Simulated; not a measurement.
# C4H10Sn: single points with varied inputs, part 2 of 2

Gaussian basis; the settings change from run to run.

### 7 PBE0-DH/def2-mTZVP

Options: multiplicity 3, high accuracy.

The input, in.yaml:

```yaml
crystal:
  periodic: [false, false, false]
  atoms:
    - {symbol: C, position_ang: [-0.533149, 0.482616, 1.816291]}
    - {symbol: C, position_ang: [0.919991, 0.482546, 1.355648]}
    - {symbol: Sn, position_ang: [1.505017, -1.360030, 0.294954]}
    - {symbol: C, position_ang: [-0.091429, -1.211453, -1.219631]}
    - {symbol: C, position_ang: [-0.177531, 0.135041, -1.927293]}
    - {symbol: H, position_ang: [-0.746573, -0.348856, 2.495994]}
    - {symbol: H, position_ang: [-0.794010, 1.400306, 2.354333]}
    - {symbol: H, position_ang: [-1.225879, 0.394566, 0.975252]}
    - {symbol: H, position_ang: [1.596248, 0.619018, 2.203623]}
    - {symbol: H, position_ang: [1.105226, 1.320485, 0.672160]}
    - {symbol: H, position_ang: [0.050474, -2.021724, -1.939876]}
    - {symbol: H, position_ang: [-1.031454, -1.428919, -0.695571]}
    - {symbol: H, position_ang: [0.749580, 0.378361, -2.456146]}
    - {symbol: H, position_ang: [-0.978601, 0.156181, -2.674019]}
    - {symbol: H, position_ang: [-0.369810, 0.951162, -1.226317]}
basis:
  gaussian: {orbitals: def2-mTZVP}
magnetization: {spin_polarized: true, initial_magnetization: 2}
hamiltonian: {xc: {name: PBE0-DH}}
accuracy: high
output: {forces: true}
```

Command:

```sh
$ dft run in.yaml --threads 2 --pin off --events-out ev --progress --plain --max-ram 20480MiB --backend cpu
```

The log of the run, cut to the lines that bear on the results:

```text
Functional definition: PBE0-DH
  name "PBE0-DH"
  cite "Brémond & Adamo, J. Chem. Phys. 135, 024106 (2011) doi:10.1063/1.3604569"
  cite "Perdew, Burke & Ernzerhof, Phys. Rev. Lett. 77, 3865 (1996) doi:10.1103/PhysRevLett.77.3865"
[...]
3196 factors; integrals over basis functions are off by at most 4.1e-9 eV
[...]
mean field -10130.83943124 eV, -372.3014821686 hartree, gradient 2.4e-8 eV, S^2 2.004600; 2 other end points of the search recorded, 0 dependent functions left out
8 core orbitals not correlated: weight in the atoms' cores, before any rotation towards them, 1.000 or more for the frozen orbitals, at most 0.000 for the correlated occupied ones
reference -10130.83943382 eV, -372.3014822631 hartree; 21, 19 occupied and 113, 115 virtual orbitals, 3196 factors
second order -22.83684485 eV of doubles, -0.00000000 eV of singles
[...]
Atom 5 at    -0.746573    -0.348856     2.495994 Å, force     0.077259     0.124087    -0.135226 eV/Å
Atom 6 at    -0.794010     1.400306     2.354333 Å, force     0.161576    -0.014654    -0.130516 eV/Å
Atom 7 at    -1.225879     0.394566     0.975252 Å, force     0.091741     0.020032     0.113581 eV/Å
Atom 8 at     1.596248     0.619018     2.203623 Å, force    -0.143505     0.039772    -0.092996 eV/Å
Atom 9 at     1.105226     1.320485     0.672160 Å, force     0.050447    -0.330528     0.036714 eV/Å
Atom 10 at     0.050474    -2.021724    -1.939876 Å, force    -0.071984     0.156553     0.048157 eV/Å
Atom 11 at    -1.031454    -1.428919    -0.695571 Å, force     0.319624     0.022838    -0.007162 eV/Å
Atom 12 at     0.749580     0.378361    -2.456146 Å, force    -0.131117    -0.069185     0.111541 eV/Å
Atom 13 at    -0.978601     0.156181    -2.674019 Å, force     0.016628    -0.147923     0.161220 eV/Å
Atom 14 at    -0.369810     0.951162    -1.226317 Å, force     0.013474    -0.108486    -0.095532 eV/Å
Dipole moment:    -0.092789     0.078150    -0.015157 e Å
```

It took 68 s on 2 threads of AMD EPYC 7R13, shared host; peak memory 1.2 GiB.

Largest force 1.107 eV/Å, dipole 0.59 D, ⟨S²⟩ 2.005.

### 8 HSE06/def2-SVPD

Options: atoms shaken by 0.08 Å, the search for lower states set to full.

The input, in.yaml:

```yaml
crystal:
  periodic: [false, false, false]
  atoms:
    - {symbol: C, position_ang: [-0.599890, 0.400904, 1.904740]}
    - {symbol: C, position_ang: [1.001252, 0.536400, 1.351914]}
    - {symbol: Sn, position_ang: [1.402951, -1.341478, 0.299049]}
    - {symbol: C, position_ang: [-0.164072, -1.175021, -1.114450]}
    - {symbol: C, position_ang: [-0.015604, 0.093409, -2.072996]}
    - {symbol: H, position_ang: [-0.848426, -0.380595, 2.603218]}
    - {symbol: H, position_ang: [-0.795458, 1.448199, 2.346207]}
    - {symbol: H, position_ang: [-1.287245, 0.367755, 1.055786]}
    - {symbol: H, position_ang: [1.733763, 0.509820, 2.339842]}
    - {symbol: H, position_ang: [1.044410, 1.315140, 0.651346]}
    - {symbol: H, position_ang: [-0.002716, -1.924296, -1.796688]}
    - {symbol: H, position_ang: [-1.050909, -1.320078, -0.737449]}
    - {symbol: H, position_ang: [0.718853, 0.305276, -2.546052]}
    - {symbol: H, position_ang: [-1.059781, 0.114411, -2.629505]}
    - {symbol: H, position_ang: [-0.412884, 0.901798, -1.257212]}
basis:
  gaussian: {orbitals: def2-SVPD}
hamiltonian: {xc: {name: HSE06}}
scf: {lower_state_search: full}
```

The command is unchanged.

The log of the run, cut to the lines that bear on the results:

```text
Functional definition: HSE06
  name "HSE06"
  cite "Heyd, Scuseria & Ernzerhof, J. Chem. Phys. 118, 8207 (2003) doi:10.1063/1.1564060"
  cite "Krukau, Vydrov, Izmaylov & Scuseria, J. Chem. Phys. 125, 224106 (2006) doi:10.1063/1.2404663"
  cite "Heyd & Scuseria, J. Chem. Phys. 120, 7274 (2004) doi:10.1063/1.1668634"
  cite "Ernzerhof & Perdew, J. Chem. Phys. 109, 3313 (1998) doi:10.1063/1.476928"
  cite "Perdew, Burke & Ernzerhof, Phys. Rev. Lett. 77, 3865 (1996) doi:10.1103/PhysRevLett.77.3865"
  parent pbe
[...]
  # The whole range is PBE's own exchange, as in plane waves. The composition of these papers is wPBEh.
[...]
1731 factors; their error is unknown
232 factors; integrals over basis functions are off by at most 3.3e-7 eV
[...]
mean field -10130.19832166 eV, -372.2779218260 hartree, gradient 3.6e-5 eV, S^2 0.000000; 0 other end points of the search recorded, 0 dependent functions left out
reference -10130.19837690 eV, -372.2779238559 hartree; 28, 28 occupied and 164, 164 virtual orbitals, 1731 factors
Total energy: -10130.19837690 eV, -372.2779238559 hartree
```

It took 5.5 s on 2 threads of AMD EPYC 7R13, shared host; peak memory 0.46 GiB.

### 9 wPBEh/def2-TZVPP

This run has atoms shaken by 0.08 Å, high accuracy, the search for lower states set to full.

The input, in.yaml:

```yaml
crystal:
  periodic: [false, false, false]
  atoms:
    - {symbol: C, position_ang: [-0.535052, 0.409644, 1.807889]}
    - {symbol: C, position_ang: [0.936722, 0.519798, 1.202085]}
    - {symbol: Sn, position_ang: [1.482290, -1.456348, 0.331344]}
    - {symbol: C, position_ang: [-0.043618, -1.169994, -1.236382]}
    - {symbol: C, position_ang: [-0.255288, 0.219189, -1.914713]}
    - {symbol: H, position_ang: [-0.778257, -0.478882, 2.502363]}
    - {symbol: H, position_ang: [-0.603079, 1.333538, 2.405735]}
    - {symbol: H, position_ang: [-1.146529, 0.507922, 0.937916]}
    - {symbol: H, position_ang: [1.616653, 0.567635, 2.234979]}
    - {symbol: H, position_ang: [1.046397, 1.253843, 0.772019]}
    - {symbol: H, position_ang: [-0.015479, -2.003420, -1.967724]}
    - {symbol: H, position_ang: [-1.023164, -1.500004, -0.585406]}
    - {symbol: H, position_ang: [0.909052, 0.449539, -2.380119]}
    - {symbol: H, position_ang: [-0.949825, 0.151832, -2.653424]}
    - {symbol: H, position_ang: [-0.415694, 0.901033, -1.193578]}
basis:
  gaussian: {orbitals: def2-TZVPP}
hamiltonian: {xc: {name: wPBEh}}
accuracy: high
scf: {lower_state_search: full}
output: {forces: true}
```

Command:

```sh
$ dft run in.yaml --threads 2 --pin off --events-out ev --progress --plain --max-ram 20480MiB --backend cuda --devices 0, --max-vram 18GiB
```

The log of the run, cut to the lines that bear on the results:

```text
Functional definition: wPBEh
  name "wPBEh"
  cite "Heyd, Scuseria & Ernzerhof, J. Chem. Phys. 118, 8207 (2003) doi:10.1063/1.1564060"
  cite "Krukau, Vydrov, Izmaylov & Scuseria, J. Chem. Phys. 125, 224106 (2006) doi:10.1063/1.2404663"
  cite "Heyd & Scuseria, J. Chem. Phys. 120, 7274 (2004) doi:10.1063/1.1668634"
  cite "Ernzerhof & Perdew, J. Chem. Phys. 109, 3313 (1998) doi:10.1063/1.476928"
  cite "Perdew, Burke & Ernzerhof, Phys. Rev. Lett. 77, 3865 (1996) doi:10.1103/PhysRevLett.77.3865"
  parent pbe
[...]
5882 factors; integrals over basis functions are off by at most 5.0e-8 eV
139 factors; integrals over basis functions are off by at most 1.6e-9 eV
[...]
mean field -10135.78614553 eV, -372.4832705655 hartree, gradient 3.8e-8 eV, S^2 0.000000; 1 other end points of the search recorded, 0 dependent functions left out
[...]
Atom 5 at    -0.778257    -0.478882     2.502363 Å, force     0.457540     1.222932    -1.418812 eV/Å
Atom 6 at    -0.603079     1.333538     2.405735 Å, force    -0.529629    -0.415093    -0.012834 eV/Å
Atom 7 at    -1.146529     0.507922     0.937916 Å, force    -1.212100    -0.308428    -0.142998 eV/Å
Atom 8 at     1.616653     0.567635     2.234979 Å, force    -1.258677     0.116316    -2.735792 eV/Å
Atom 9 at     1.046397     1.253843     0.772019 Å, force     1.937760    13.504071    -8.157440 eV/Å
Atom 10 at    -0.015479    -2.003420    -1.967724 Å, force     0.159606     0.529206     0.157084 eV/Å
Atom 11 at    -1.023164    -1.500004    -0.585406 Å, force     1.899383     0.866559    -1.266319 eV/Å
Atom 12 at     0.909052     0.449539    -2.380119 Å, force    -3.484731    -0.184807     0.855064 eV/Å
Atom 13 at    -0.949825     0.151832    -2.653424 Å, force    -1.945940     0.248889    -2.208074 eV/Å
Atom 14 at    -0.415694     0.901033    -1.193578 Å, force    -0.800873     2.686695     2.161163 eV/Å
Dipole moment:    -0.023225     0.051483    -0.021331 e Å
```

Run time: 16 s. Hardware: 1 × H100 (card shared with other runs) with 2 threads of AMD EPYC 7R13, shared host; peak host memory 1.4 GiB.

Largest force 19.103 eV/Å, dipole 0.29 D.

### 10 wB97X-V/ANO-RCC-VTZP

The input, in.yaml:

```yaml
crystal:
  periodic: [false, false, false]
  atoms:
    - {symbol: C, position_ang: [-0.533149, 0.482616, 1.816291]}
    - {symbol: C, position_ang: [0.919991, 0.482546, 1.355648]}
    - {symbol: Sn, position_ang: [1.505017, -1.360030, 0.294954]}
    - {symbol: C, position_ang: [-0.091429, -1.211453, -1.219631]}
    - {symbol: C, position_ang: [-0.177531, 0.135041, -1.927293]}
    - {symbol: H, position_ang: [-0.746573, -0.348856, 2.495994]}
    - {symbol: H, position_ang: [-0.794010, 1.400306, 2.354333]}
    - {symbol: H, position_ang: [-1.225879, 0.394566, 0.975252]}
    - {symbol: H, position_ang: [1.596248, 0.619018, 2.203623]}
    - {symbol: H, position_ang: [1.105226, 1.320485, 0.672160]}
    - {symbol: H, position_ang: [0.050474, -2.021724, -1.939876]}
    - {symbol: H, position_ang: [-1.031454, -1.428919, -0.695571]}
    - {symbol: H, position_ang: [0.749580, 0.378361, -2.456146]}
    - {symbol: H, position_ang: [-0.978601, 0.156181, -2.674019]}
    - {symbol: H, position_ang: [-0.369810, 0.951162, -1.226317]}
basis:
  gaussian: {orbitals: ANO-RCC-VTZP}
hamiltonian: {xc: {name: wB97X-V}}
```

Launched as before.

The log of the run, cut to the lines that bear on the results:

```text
Functional definition: wB97X-V
  name "wB97X-V"
  cite "Mardirossian & Head-Gordon, Phys. Chem. Chem. Phys. 16, 9904 (2014) doi:10.1039/C3CP54374A"
  cite "Becke, J. Chem. Phys. 107, 8554 (1997) doi:10.1063/1.475007"
  cite "Vydrov & Van Voorhis, J. Chem. Phys. 133, 244103 (2010) doi:10.1063/1.3521275"
[...]
      + integral(e_c_pw_opposite_spin*poly(b97_u_opposite, cos0, cos1)) + vv10(b, c)
2174 factors; their error is unknown
580 factors; integrals over basis functions are off by at most 5.5e-6 eV
[...]
mean field -172376.60454564 eV, -6334.7233759930 hartree, gradient 7.4e-5 eV, S^2 0.000000; 0 other end points of the search recorded, 0 dependent functions left out
reference -172376.60454144 eV, -6334.7233758390 hartree; 42, 42 occupied and 286, 286 virtual orbitals, 2174 factors
Total energy: -172376.60454144 eV, -6334.7233758390 hartree
Relativity: scalar
```

Run time: 8.5 s. Hardware: 1 × H100 (card shared with other runs) with 2 threads of AMD EPYC 7R13, shared host; peak host memory 1.2 GiB.

### 11 The runs in one table

| level | charge | multiplicity | geometry | functions | energy (eV) | time |
| --- | --- | --- | --- | --- | --- | --- |
| r2SCAN50/def2-mTZVP | 0 | 1 | shaken | 142 | -10139.914 | 5.5 s |
| BCCD(T)/def2-SVP | 0 | 1 | relaxed | 132 | -10101.870 | 12 s |
| B2GP-PLYP/def2-mTZVP | 0 | 1 | shaken | 142 | -10126.707 | 7.5 s |
| wB97M-V/def2-TZVP | 0 | 3 | relaxed | 234 | -10138.187 | 32 s |
| RPBE/def2-TZVP | 0 | 1 | relaxed | 234 | -10147.542 | 3.3 s |
| PBE0-DH/def2-mTZVP | 0 | 3 | relaxed | 142 | -10133.694 | 68 s |
| HSE06/def2-SVPD | 0 | 1 | shaken | 192 | -10130.198 | 5.5 s |
| wPBEh/def2-TZVPP | 0 | 1 | shaken | 314 | -10135.786 | 16 s |
| wB97X-V/ANO-RCC-VTZP | 0 | 1 | relaxed | 328 | -172376.605 | 8.5 s |

### 12 Outcome

The summary covers parts 1 to 2.

| quantity | value |
| --- | --- |
| runs | 9 |
| quickest | RPBE/def2-TZVP, 3.3 s |
| slowest | PBE0-DH/def2-mTZVP, 68 s |
| spread of total energies, same state and geometry | 162274.7 eV |

**Reading.** PBE0-DH/def2-mTZVP took 21 times as long as RPBE/def2-TZVP. The jobs differ in tasks and options as well as level. The totals spread over 162275 eV; they can't be compared across methods or bases. Some of these runs are scalar-relativistic and others not, which shifts the totals of all-electron atoms past neon by eV; core potentials, where a basis has them, take the core out of the total altogether.
